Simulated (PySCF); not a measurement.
# AtCl⁺: changing the method, part 2 of 2

PySCF 2.14.0; each run moves one setting of the base script, with the edits that it forces. The steps go on from the part before.

### 5 MP2

Variant 3 changes step after the SCF: analyze → mp2; frozen orbitals: none → 9.

Contents of input.py:

```python
from pyscf import gto, scf, mp

mol = gto.M(
    atom='At 0 0 0; Cl 0 0 2.37',
    basis='def2-svp',
    ecp={'At': 'def2-svp'},
    charge=1,
    spin=1,
    verbose=4,
)
mf = scf.UHF(mol)
mf.kernel()
mp.MP2(mf, frozen=9).kernel()
mf.dip_moment()
print('orbital energies (hartree):', [e[max(0, n-3):n+3].round(4) for e, n in zip(mf.mo_energy, mol.nelec)])
```

On the command line:

```console
> python input.py
```

Standard output:

```text
[... 36 set-up lines left out, the same as in an earlier log ...]
init E= -687.934780804645
[... the frontier-level lines of each cycle are left out ...]

cycle= 1 E= -719.212911890617  delta_E= -31.3  |g|= 1.39  |ddm|=  8.4
cycle= 2 E= -719.732567019984  delta_E= -0.52  |g|= 1.04  |ddm|= 3.55
cycle= 3 E= -720.335032713425  delta_E= -0.602  |g|= 0.0872  |ddm|=  1.4
cycle= 4 E= -720.343464452429  delta_E= -0.00843  |g|= 0.045  |ddm|= 0.176
cycle= 5 E= -720.346304888325  delta_E= -0.00284  |g|= 0.0222  |ddm|= 0.0831
cycle= 6 E= -720.34835097939  delta_E= -0.00205  |g|= 0.0165  |ddm|= 0.079
cycle= 7 E= -720.350342910213  delta_E= -0.00199  |g|= 0.00763  |ddm|= 0.116
cycle= 8 E= -720.350727999881  delta_E= -0.000385  |g|= 0.00369  |ddm|= 0.0663
cycle= 9 E= -720.350743520454  delta_E= -1.55e-05  |g|= 0.003  |ddm|= 0.0141
cycle= 10 E= -720.350778792103  delta_E= -3.53e-05  |g|= 0.00209  |ddm|= 0.018
cycle= 11 E= -720.350818233386  delta_E= -3.94e-05  |g|= 0.000964  |ddm|= 0.0221
cycle= 12 E= -720.350829507587  delta_E= -1.13e-05  |g|= 0.00045  |ddm|= 0.0186
cycle= 13 E= -720.350830015583  delta_E= -5.08e-07  |g|= 0.000155  |ddm|= 0.00308
cycle= 14 E= -720.350830067854  delta_E= -5.23e-08  |g|= 2e-05  |ddm|= 0.000826
cycle= 15 E= -720.350830068544  delta_E= -6.9e-10  |g|= 4.17e-06  |ddm|= 6.9e-05
Extra cycle  E= -720.350830068561  delta_E= -1.68e-11  |g|= 2.01e-06  |ddm|= 5.77e-06
converged SCF energy = -720.350830068561  <S^2> = 0.76788327  2S+1 = 2.017804

******** <class 'pyscf.mp.ump2.UMP2'> ********
nocc = (np.int64(12), np.int64(11)), nmo = (35, 35)
frozen orbitals 9
E(UMP2) = -720.574826266539  E_corr = -0.223996197978768
E(SCS-UMP2) = -720.565007264746  E_corr = -0.214177196185645
E_corr(same-spin) = -0.063021047756396
E_corr(oppo-spin) = -0.160975150222372

WARN: System has nonzero charge 1; the dipole moment is origin-dependent.
Location of origin: [0. 0. 0.]

Dipole moment(X, Y, Z, Debye):  0.00000,  0.00000,  0.25740
orbital energies (hartree): [array([-0.7372, -0.6707, -0.6347, -0.2444,  0.1291,  0.1844]), array([-0.7319, -0.7013, -0.6173, -0.3145, -0.2333,  0.1553])]
```

Wall time 1.3 s (1 thread, shared host).

This run: E(SCF) = -720.350830 Eh (no change), 15 cycles, E(MP2) − E(SCF) = -0.22400 Eh, ⟨S²⟩ = 0.768.

### 6 CASCI (ROHF)

Variant 4 changes step after the SCF: analyze → casci; SCF type: UHF → ROHF; active space: none → 3 electrons in 5 orbitals.

Contents of input.py:

```python
from pyscf import gto, scf, mcscf

mol = gto.M(
    atom='At 0 0 0; Cl 0 0 2.37',
    basis='def2-svp',
    ecp={'At': 'def2-svp'},
    charge=1,
    spin=1,
    verbose=4,
)
mf = scf.ROHF(mol)
mf.kernel()
mc = mcscf.CASCI(mf, 5, 3)
mc.kernel()
mc.analyze()
mf.dip_moment()
print('orbital energies (hartree):', mf.mo_energy[..., max(0, mol.nelec[1]-3):mol.nelec[0]+3].round(4))
```

On the command line:

```console
> python input.py
```

Standard output:

```text
[... 20 set-up lines left out, the same as in an earlier log ...]
******** <class 'pyscf.scf.rohf.ROHF'> ********
method = ROHF
[... 12 set-up lines left out, the same as in an earlier log ...]
num. doubly occ = 20  num. singly occ = 1
[... 1 set-up line left out, the same as in an earlier log ...]
init E= -687.934780804645
  HOMO = -0.81695734154466  LUMO = -0.727101791035132  gap/eV = 2.44509
cycle= 1 E= -719.212911890618  delta_E= -31.3  |g|= 1.94  |ddm|=  8.4
  HOMO = -0.311473371748189  LUMO = -0.187355723933344  gap/eV = 3.37741
cycle= 2 E= -719.672478170976  delta_E= -0.46  |g|=  1.5  |ddm|=  3.6
  HOMO = -0.522299400126791  LUMO = -0.249569069103458  gap/eV = 7.42137
cycle= 3 E= -720.337060345048  delta_E= -0.665  |g|= 0.167  |ddm|= 1.39
  HOMO = -0.506523473011512  LUMO = -0.24490036024951  gap/eV = 7.11913
cycle= 4 E= -720.347376230704  delta_E= -0.0103  |g|= 0.0241  |ddm|= 0.204
  HOMO = -0.499321437376075  LUMO = -0.239559321629876  gap/eV = 7.06849
cycle= 5 E= -720.347693106628  delta_E= -0.000317  |g|= 0.00554  |ddm|= 0.0364
  HOMO = -0.500007974750993  LUMO = -0.240073270126388  gap/eV = 7.07318
cycle= 6 E= -720.347707288435  delta_E= -1.42e-05  |g|= 0.00141  |ddm|= 0.00797
  HOMO = -0.500179265049468  LUMO = -0.239659267742873  gap/eV = 7.08911
cycle= 7 E= -720.347708152975  delta_E= -8.65e-07  |g|= 0.000273  |ddm|= 0.00169
  HOMO = -0.500213562672826  LUMO = -0.239658523608796  gap/eV = 7.09006
cycle= 8 E= -720.34770820244  delta_E= -4.95e-08  |g|= 7.92e-05  |ddm|= 0.000411
  HOMO = -0.500209763311076  LUMO = -0.239655942117459  gap/eV = 7.09003
cycle= 9 E= -720.34770821001  delta_E= -7.57e-09  |g|= 3.16e-05  |ddm|= 0.000163
  HOMO = -0.500211325354883  LUMO = -0.239653693161181  gap/eV = 7.09013
cycle= 10 E= -720.347708211976  delta_E= -1.97e-09  |g|= 7.12e-06  |ddm|= 0.00012
  HOMO = -0.500210816834077  LUMO = -0.239652991729763  gap/eV = 7.09014
cycle= 11 E= -720.347708212058  delta_E= -8.24e-11  |g|= 1.43e-06  |ddm|= 2.64e-05
  HOMO = -0.500210612315243  LUMO = -0.239652939247286  gap/eV = 7.09014
Extra cycle  E= -720.34770821206  delta_E= -1.36e-12  |g|= 6.11e-07  |ddm|= 2.07e-06
converged SCF energy = -720.34770821206

******** <class 'pyscf.mcscf.casci.CASCI'> ********
CAS (2e+1e, 5o), ncore = 19, nvir = 20
natorb = False
canonicalization = True
sorting_mo_energy = False
******** <class 'pyscf.fci.direct_spin1.FCISolver'> ********
max. cycles = 200
conv_tol = 1e-08
davidson only = False
linear dependence = 1e-12
level shift = 0.001
max iter space = 12
nroots = 1
pspace_size = 400
spin = None
Density matrix diagonal elements [1.99320514e+00 1.00000000e+00 6.24577787e-03 4.54709218e-04
 9.43773151e-05]
CASCI converged
CASCI E = -720.348901206022  E(CI) = -2.86934256203665  S^2 = 0.7500000
Natural occ [1.99320514e+00 1.00000000e+00 6.35835069e-03 4.18413842e-04
 1.80998757e-05]
Natural orbital (expansion on meta-Lowdin AOs) in CAS space
               #1        #2        #3        #4        #5
0 At 5s         -0.00000   0.00000   0.00438   0.02991  -0.00542
0 At 6s         -0.00000   0.00000   0.10244  -0.03398   0.01928
0 At 7s          0.00000   0.00000   0.02020   0.84863  -0.17305
0 At 8s         -0.00000  -0.00000  -0.01491  -0.41163   0.10359
0 At 5px         0.02338  -0.01500   0.00000   0.00000  -0.00000
0 At 5py         0.01150   0.03050  -0.00000   0.00000  -0.00000
0 At 5pz        -0.00000   0.00000   0.04400   0.00182   0.03080
0 At 6px        -0.21634   0.12055  -0.00000  -0.00000   0.00000
0 At 6py        -0.10639  -0.24512   0.00000  -0.00000   0.00000
0 At 6pz        -0.00000   0.00000  -0.21166  -0.00757  -0.21724
0 At 7px         0.20358  -0.11718   0.00000   0.00000   0.00000
0 At 7py         0.10029   0.23853  -0.00000   0.00000  -0.00000
0 At 7pz         0.00000   0.00000   0.21507   0.06773   0.79882
0 At 8px         0.73518  -0.39496  -0.00000  -0.00000  -0.00000
0 At 8py         0.36139   0.80286   0.00000  -0.00000   0.00000
0 At 8pz         0.00000  -0.00000   0.77588  -0.06242  -0.33678
0 At 5dxy        0.00000  -0.00000  -0.16342   0.14373   0.15424
0 At 5dyz        0.04303  -0.01278  -0.00000  -0.00000  -0.00000
0 At 5dz^2      -0.00000   0.00000  -0.00019   0.01462   0.01184
0 At 5dxz        0.00000  -0.00000  -0.00024   0.01739   0.01429
0 At 5dx2-y2    -0.01967  -0.02414  -0.00000  -0.00000  -0.00000
0 At 6dxy        0.00000   0.00000   0.04535  -0.21508  -0.21905
0 At 6dyz        0.01573  -0.00564  -0.00000  -0.00000  -0.00000
0 At 6dz^2       0.00000   0.00000   0.00021  -0.04172  -0.02826
0 At 6dxz       -0.00000  -0.00000   0.00028  -0.05467  -0.03711
0 At 6dx2-y2    -0.01125  -0.01877  -0.00000  -0.00000  -0.00000
1 Cl 1s         -0.00000  -0.00000   0.00024  -0.00022  -0.00034
1 Cl 2s         -0.00000   0.00000   0.00106  -0.00193  -0.00200
1 Cl 3s         -0.00000   0.00000  -0.03043  -0.02102  -0.03391
1 Cl 4s          0.00000  -0.00000   0.12898  -0.06930   0.02738
1 Cl 2px        -0.00053   0.00007  -0.00000  -0.00000   0.00000
1 Cl 2py        -0.00026  -0.00014  -0.00000  -0.00000  -0.00000
1 Cl 2pz         0.00000   0.00000   0.00212  -0.00040  -0.00042
1 Cl 3px        -0.41350   0.09644  -0.00000  -0.00000  -0.00000
1 Cl 3py        -0.20348  -0.19626   0.00000   0.00000   0.00000
1 Cl 3pz        -0.00000   0.00000   0.48136   0.08603   0.10250
1 Cl 4px         0.04829  -0.02348   0.00000   0.00000   0.00000
1 Cl 4py         0.02414   0.04838  -0.00000  -0.00000  -0.00000
1 Cl 4pz        -0.00000   0.00000  -0.09703  -0.02996  -0.05557
1 Cl 3dxy        0.00000  -0.00000   0.00020   0.00400   0.00292
1 Cl 3dyz       -0.01182  -0.03086   0.00000   0.00000   0.00000
1 Cl 3dz^2       0.00000  -0.00000   0.08015   0.11860   0.26353
1 Cl 3dxz       -0.02348   0.01496  -0.00000  -0.00000  -0.00000
1 Cl 3dx2-y2    -0.00000   0.00000   0.00015   0.00329   0.00239
<mo_coeff-mcscf|mo_coeff-hf>  1      1        1.00000000
<mo_coeff-mcscf|mo_coeff-hf>  2      2        1.00000000
<mo_coeff-mcscf|mo_coeff-hf>  3      3        1.00000000
<mo_coeff-mcscf|mo_coeff-hf>  4      4        1.00000000
<mo_coeff-mcscf|mo_coeff-hf>  5      5        1.00000000
<mo_coeff-mcscf|mo_coeff-hf>  6      6        1.00000000
<mo_coeff-mcscf|mo_coeff-hf>  7      7        1.00000000
<mo_coeff-mcscf|mo_coeff-hf>  8      8        1.00000000
<mo_coeff-mcscf|mo_coeff-hf>  9      9        1.00000000
<mo_coeff-mcscf|mo_coeff-hf>  10     10       0.99999984
<mo_coeff-mcscf|mo_coeff-hf>  11     11       1.00000000
<mo_coeff-mcscf|mo_coeff-hf>  12     12       1.00000000
<mo_coeff-mcscf|mo_coeff-hf>  13     13       1.00000000
<mo_coeff-mcscf|mo_coeff-hf>  14     14       0.99999984
<mo_coeff-mcscf|mo_coeff-hf>  15     15       0.99999952
<mo_coeff-mcscf|mo_coeff-hf>  16     16       0.99999949
<mo_coeff-mcscf|mo_coeff-hf>  17     17       0.99999998
<mo_coeff-mcscf|mo_coeff-hf>  18     18       1.00000000
<mo_coeff-mcscf|mo_coeff-hf>  19     19       1.00000000
<mo_coeff-mcscf|mo_coeff-hf>  20     20       1.00000000
<mo_coeff-mcscf|mo_coeff-hf>  21     21       1.00000000
<mo_coeff-mcscf|mo_coeff-hf>  22     22       1.00000000
<mo_coeff-mcscf|mo_coeff-hf>  23     23       1.00000000
<mo_coeff-mcscf|mo_coeff-hf>  24     24       1.00000000
<mo_coeff-mcscf|mo_coeff-hf>  25     25       0.99999982
<mo_coeff-mcscf|mo_coeff-hf>  26     26       0.99999972
<mo_coeff-mcscf|mo_coeff-hf>  27     27       1.00000000
<mo_coeff-mcscf|mo_coeff-hf>  28     28       1.00000000
<mo_coeff-mcscf|mo_coeff-hf>  29     29       0.99999983
<mo_coeff-mcscf|mo_coeff-hf>  30     30       0.99999973
<mo_coeff-mcscf|mo_coeff-hf>  31     31       0.99999979
<mo_coeff-mcscf|mo_coeff-hf>  32     32       0.99999978
<mo_coeff-mcscf|mo_coeff-hf>  33     33       0.99999998
<mo_coeff-mcscf|mo_coeff-hf>  34     34       1.00000000
<mo_coeff-mcscf|mo_coeff-hf>  35     35       0.99999999
<mo_coeff-mcscf|mo_coeff-hf>  36     36       0.99999999
<mo_coeff-mcscf|mo_coeff-hf>  37     37       0.99999995
<mo_coeff-mcscf|mo_coeff-hf>  38     38       0.99999999
<mo_coeff-mcscf|mo_coeff-hf>  39     39       0.99999999
<mo_coeff-mcscf|mo_coeff-hf>  40     40       0.99999999
<mo_coeff-mcscf|mo_coeff-hf>  41     41       1.00000000
<mo_coeff-mcscf|mo_coeff-hf>  42     42       1.00000000
<mo_coeff-mcscf|mo_coeff-hf>  43     43       1.00000000
<mo_coeff-mcscf|mo_coeff-hf>  44     44       1.00000000
** Largest CI components **
  [alpha occ-orbitals] [beta occ-orbitals]            CI coefficient
  [0 1]                [0]                             0.998299838624
 ** Mulliken pop on meta-lowdin orthogonal AOs  **
 ** Mulliken pop  **
pop of  0 At 5s           1.79943
pop of  0 At 6s           1.94468
pop of  0 At 7s           0.08382
pop of  0 At 8s           0.16761
pop of  0 At 5px          0.02248
pop of  0 At 5py          0.02167
pop of  0 At 5pz          0.02212
pop of  0 At 6px          1.82212
pop of  0 At 6py          1.77898
pop of  0 At 6pz          1.76825
pop of  0 At 7px          0.34806
pop of  0 At 7py          0.31540
pop of  0 At 7pz          0.28093
pop of  0 At 8px          1.60935
pop of  0 At 8py          1.11076
pop of  0 At 8pz          0.46345
pop of  0 At 5dxy         1.74390
pop of  0 At 5dyz         1.72758
pop of  0 At 5dz^2        1.71262
pop of  0 At 5dxz         1.75208
pop of  0 At 5dx2-y2      1.76656
pop of  0 At 6dxy         0.14491
pop of  0 At 6dyz         0.26746
pop of  0 At 6dz^2        0.28726
pop of  0 At 6dxz         0.24786
pop of  0 At 6dx2-y2      0.23623
pop of  1 Cl 1s           1.99999
pop of  1 Cl 2s           1.99981
pop of  1 Cl 3s           1.99088
pop of  1 Cl 4s           0.03920
pop of  1 Cl 2px          2.00000
pop of  1 Cl 2py          2.00000
pop of  1 Cl 2pz          1.99998
pop of  1 Cl 3px          1.97803
pop of  1 Cl 3py          1.94825
pop of  1 Cl 3pz          1.49069
pop of  1 Cl 4px          0.01406
pop of  1 Cl 4py          0.00775
pop of  1 Cl 4pz          0.03328
pop of  1 Cl 3dxy         0.00006
pop of  1 Cl 3dyz         0.00783
pop of  1 Cl 3dz^2        0.03384
pop of  1 Cl 3dxz         0.01065
pop of  1 Cl 3dx2-y2      0.00012
 ** Mulliken atomic charges  **
charge of    0At =      1.55443
charge of    1Cl =     -0.55443
Mulliken spin population analysis on meta-Lowdin AOs:
 ** Mulliken pop on meta-lowdin orthogonal AOs  **
 ** Mulliken pop  **
pop of  0 At 5s          -0.00000
pop of  0 At 6s           0.00000
pop of  0 At 7s          -0.00000
pop of  0 At 8s          -0.00000
pop of  0 At 5px          0.00023
pop of  0 At 5py          0.00093
pop of  0 At 5pz         -0.00000
pop of  0 At 6px          0.01453
pop of  0 At 6py          0.06008
pop of  0 At 6pz         -0.00000
pop of  0 At 7px          0.01373
pop of  0 At 7py          0.05690
pop of  0 At 7pz         -0.00000
pop of  0 At 8px          0.15599
pop of  0 At 8py          0.64459
pop of  0 At 8pz          0.00000
pop of  0 At 5dxy         0.00000
pop of  0 At 5dyz         0.00016
pop of  0 At 5dz^2        0.00000
pop of  0 At 5dxz         0.00000
pop of  0 At 5dx2-y2      0.00058
pop of  0 At 6dxy         0.00000
pop of  0 At 6dyz         0.00003
pop of  0 At 6dz^2        0.00000
pop of  0 At 6dxz         0.00000
pop of  0 At 6dx2-y2      0.00035
pop of  1 Cl 1s           0.00000
pop of  1 Cl 2s           0.00000
pop of  1 Cl 3s          -0.00000
pop of  1 Cl 4s           0.00000
pop of  1 Cl 2px          0.00000
pop of  1 Cl 2py          0.00000
pop of  1 Cl 2pz          0.00000
pop of  1 Cl 3px          0.00930
pop of  1 Cl 3py          0.03852
pop of  1 Cl 3pz         -0.00000
pop of  1 Cl 4px          0.00055
pop of  1 Cl 4py          0.00234
pop of  1 Cl 4pz         -0.00000
pop of  1 Cl 3dxy        -0.00000
pop of  1 Cl 3dyz         0.00095
pop of  1 Cl 3dz^2       -0.00000
pop of  1 Cl 3dxz         0.00022
pop of  1 Cl 3dx2-y2     -0.00000
 ** Mulliken atomic charges  **
charge of    0At =     24.05189
charge of    1Cl =     16.94811
spop of 0 At 5s        -0.00000
spop of 0 At 6s         0.00000
spop of 0 At 7s        -0.00000
spop of 0 At 8s        -0.00000
spop of 0 At 5px        0.00023
spop of 0 At 5py        0.00093
spop of 0 At 5pz       -0.00000
spop of 0 At 6px        0.01453
spop of 0 At 6py        0.06008
spop of 0 At 6pz       -0.00000
spop of 0 At 7px        0.01373
spop of 0 At 7py        0.05690
spop of 0 At 7pz       -0.00000
spop of 0 At 8px        0.15599
spop of 0 At 8py        0.64459
spop of 0 At 8pz        0.00000
spop of 0 At 5dxy       0.00000
spop of 0 At 5dyz       0.00016
spop of 0 At 5dz^2      0.00000
spop of 0 At 5dxz       0.00000
spop of 0 At 5dx2-y2    0.00058
spop of 0 At 6dxy       0.00000
spop of 0 At 6dyz       0.00003
spop of 0 At 6dz^2      0.00000
spop of 0 At 6dxz       0.00000
spop of 0 At 6dx2-y2    0.00035
spop of 1 Cl 1s         0.00000
spop of 1 Cl 2s         0.00000
spop of 1 Cl 3s        -0.00000
spop of 1 Cl 4s         0.00000
spop of 1 Cl 2px        0.00000
spop of 1 Cl 2py        0.00000
spop of 1 Cl 2pz        0.00000
spop of 1 Cl 3px        0.00930
spop of 1 Cl 3py        0.03852
spop of 1 Cl 3pz       -0.00000
spop of 1 Cl 4px        0.00055
spop of 1 Cl 4py        0.00234
spop of 1 Cl 4pz       -0.00000
spop of 1 Cl 3dxy      -0.00000
spop of 1 Cl 3dyz       0.00095
spop of 1 Cl 3dz^2     -0.00000
spop of 1 Cl 3dxz       0.00022
spop of 1 Cl 3dx2-y2   -0.00000
Mulliken atomic spins:
spin of  0At =      0.94811
spin of  1Cl =      0.05189

WARN: System has nonzero charge 1; the dipole moment is origin-dependent.
Location of origin: [0. 0. 0.]

Dipole moment(X, Y, Z, Debye):  0.00000, -0.00000,  0.23215
orbital energies (hartree): [-0.7341 -0.7199 -0.6263 -0.5002 -0.2397  0.1435  0.2092]
```

It took 1.3 s on 1 thread, shared host.

This run: E(SCF) = -720.347708 Eh (+0.0850 eV from the base), 11 cycles, E(CAS) − E(SCF) = -0.00119 Eh.

Natural occupations of the active orbitals: 1.99, 1.00, 0.01, 0.00, 0.00. All lie within 0.1 of a whole number.

### 7 Mn15l (UKS)

Variant 5 changes functional: none (Hartree–Fock) → mn15l; SCF type: UHF → UKS.

Contents of input.py:

```python
from pyscf import gto, dft

mol = gto.M(
    atom='At 0 0 0; Cl 0 0 2.37',
    basis='def2-svp',
    ecp={'At': 'def2-svp'},
    charge=1,
    spin=1,
    verbose=4,
)
mf = dft.UKS(mol, xc='mn15l')
mf.kernel()
mf.mulliken_pop()
mf.dip_moment()
print('orbital energies (hartree):', [e[max(0, n-3):n+3].round(4) for e, n in zip(mf.mo_energy, mol.nelec)])
```

On the command line:

```console
> python input.py
```

Standard output:

```text
[... 20 set-up lines left out, the same as in an earlier log ...]
******** <class 'pyscf.dft.uks.UKS'> ********
method = UKS
[... 13 set-up lines left out, the same as in an earlier log ...]
XC library pyscf.dft.libxc version 7.0.0
    S. Lehtola, C. Steigemann, M. J.T. Oliveira, and M. A.L. Marques.,  SoftwareX 7, 1–5 (2018)
XC functionals = mn15l
    H. S. Yu, X. He, and D. G. Truhlar.,  J. Chem. Theory Comput. 12, 1280-1293 (2016)
    H. S. Yu, X. He, and D. G. Truhlar.,  J. Chem. Theory Comput. 12, 1280-1293 (2016)
radial grids:
    Treutler-Ahlrichs [JCP 102, 346 (1995); DOI:10.1063/1.469408] (M4) radial grids
[... 1 set-up line left out, the same as in an earlier log ...]
becke partition: Becke, JCP 88, 2547 (1988); DOI:10.1063/1.454033
pruning grids: <function nwchem_prune>
grids dens level: 3
symmetrized grids: False
atomic radii adjust function: <function treutler_atomic_radii_adjust>
small_rho_cutoff = 0
[... 1 set-up line left out, the same as in an earlier log ...]
tot grids = 42888
init E= -689.656166180097
[... the frontier-level lines of each cycle are left out ...]

cycle= 1 E= -719.277557657249  delta_E= -29.6  |g|= 1.75  |ddm|= 8.76
cycle= 2 E= -717.447905217336  delta_E= 1.83  |g|= 2.75  |ddm|= 5.72
cycle= 3 E= -721.146475301935  delta_E= -3.7  |g|= 0.52  |ddm|= 2.67
cycle= 4 E= -721.317851281267  delta_E= -0.171  |g|= 0.0635  |ddm|= 0.874
cycle= 5 E= -721.319681898952  delta_E= -0.00183  |g|= 0.037  |ddm|= 0.134
cycle= 6 E= -721.320461265038  delta_E= -0.000779  |g|= 0.0116  |ddm|= 0.0521
cycle= 7 E= -721.320561567826  delta_E= -0.0001  |g|= 0.00136  |ddm|= 0.0167
cycle= 8 E= -721.320563654034  delta_E= -2.09e-06  |g|= 0.000661  |ddm|= 0.00427
cycle= 9 E= -721.320564109719  delta_E= -4.56e-07  |g|= 0.00013  |ddm|= 0.00139
cycle= 10 E= -721.320564136324  delta_E= -2.66e-08  |g|= 4.45e-05  |ddm|= 0.000481
cycle= 11 E= -721.320564138514  delta_E= -2.19e-09  |g|= 7.31e-06  |ddm|= 0.000119
cycle= 12 E= -721.320564138566  delta_E= -5.18e-11  |g|= 9.45e-07  |ddm|= 1.97e-05
Extra cycle  E= -721.320564138568  delta_E= -1.82e-12  |g|= 1.86e-06  |ddm|= 1.27e-05
converged SCF energy = -721.320564138568  <S^2> = 0.75256479  2S+1 = 2.0025632
 ** Mulliken pop       alpha | beta **
pop of  0 At 5s        1.42312 | 1.42340
pop of  0 At 6s       -0.37989 | -0.37982
pop of  0 At 7s        0.73600 | 0.73813
pop of  0 At 8s        0.20953 | 0.20830
pop of  0 At 5px       0.52098 | 0.53204
pop of  0 At 5py       0.52071 | 0.54251
pop of  0 At 5pz       0.54122 | 0.54292
pop of  0 At 6px       0.48996 | 0.47507
pop of  0 At 6py       0.49018 | 0.46055
pop of  0 At 6pz       0.46091 | 0.45900
pop of  0 At 7px       0.56969 | 0.40173
pop of  0 At 7py       0.57571 | 0.24584
pop of  0 At 7pz       0.27965 | 0.25480
pop of  0 At 8px       0.41828 | 0.33313
pop of  0 At 8py       0.41241 | 0.21345
pop of  0 At 8pz       0.11162 | 0.10428
pop of  0 At 5dxy      0.97725 | 0.98106
pop of  0 At 5dyz      0.97774 | 0.98060
pop of  0 At 5dz^2     0.97750 | 0.97965
pop of  0 At 5dxz      0.97811 | 0.98002
pop of  0 At 5dx2-y2    0.97742 | 0.98054
pop of  0 At 6dxy      0.02295 | 0.01904
pop of  0 At 6dyz      0.03591 | 0.03189
pop of  0 At 6dz^2     0.03664 | 0.03336
pop of  0 At 6dxz      0.03521 | 0.03286
pop of  0 At 6dx2-y2    0.02260 | 0.01947
pop of  1 Cl 1s        0.99966 | 0.99966
pop of  1 Cl 2s        0.99303 | 0.99302
pop of  1 Cl 3s        0.62261 | 0.61690
pop of  1 Cl 4s        0.38212 | 0.38763
pop of  1 Cl 2px       0.99057 | 0.98985
pop of  1 Cl 2py       0.99054 | 0.98907
pop of  1 Cl 2pz       0.98652 | 0.98678
pop of  1 Cl 3px       0.40792 | 0.37423
pop of  1 Cl 3py       0.40823 | 0.34100
pop of  1 Cl 3pz       0.25083 | 0.26114
pop of  1 Cl 4px       0.58641 | 0.55439
pop of  1 Cl 4py       0.58574 | 0.51601
pop of  1 Cl 4pz       0.36176 | 0.38387
pop of  1 Cl 3dxy      0.00002 | 0.00000
pop of  1 Cl 3dyz      0.00283 | 0.00280
pop of  1 Cl 3dz^2     0.00692 | 0.00685
pop of  1 Cl 3dxz      0.00287 | 0.00296
pop of  1 Cl 3dx2-y2    0.00000 | 0.00000
In total            21.00000 | 20.00000
 ** Mulliken atomic charges   ( Nelec_alpha | Nelec_beta ) **
charge of  0At =      0.98476  (    12.42141     11.59383 )
charge of  1Cl =      0.01524  (     8.57859      8.40617 )

WARN: System has nonzero charge 1; the dipole moment is origin-dependent.
Location of origin: [0. 0. 0.]

Dipole moment(X, Y, Z, Debye):  0.00000,  0.00000,  0.66664
orbital energies (hartree): [array([-0.5795, -0.5217, -0.496 , -0.3978, -0.0283,  0.0255]), array([-0.572 , -0.5679, -0.4814, -0.4643, -0.3822, -0.002 ])]
```

Wall time 5.9 s (1 thread, shared host).

Outcome: E(SCF) = -721.320564 Eh, 12 cycles, ⟨S²⟩ = 0.753.

### 8 Comparison

This closing draws on all 2 parts.

```csv
run,E(SCF) (hartree),from base (eV),cycles,"gap, α spin (eV)",after the SCF
base,-720.350830,0,15,10.62,n/a
gradient,-720.350830,0.0000,15,10.62,n/a
geometry optimisation,-720.350830,0.0000,15,10.62,"bond 2.393 Å, -0.004 eV"
MP2,-720.350830,0.0000,15,10.62,"MP2 correlation -6.095 eV, core frozen"
CASCI (ROHF),-720.347708,+0.0850,11,n/a,CASCI correlation -0.032 eV
mn15l (UKS),-721.320564,not comparable,12,2.67,n/a
```

SCF columns refer to the geometry typed in the script.

Wall time on 1 thread, shared host, start-up included: base 1.1 s; gradient 2.2 s; geometry optimisation 6.1 s; MP2 1.3 s; CASCI (ROHF) 1.3 s; mn15l (UKS) 5.9 s.

**Reading.** Total energies of different functionals can't be compared with each other; differences within one functional can. The dearest run is “geometry optimisation”, at 6.1 s against 1.1 s.
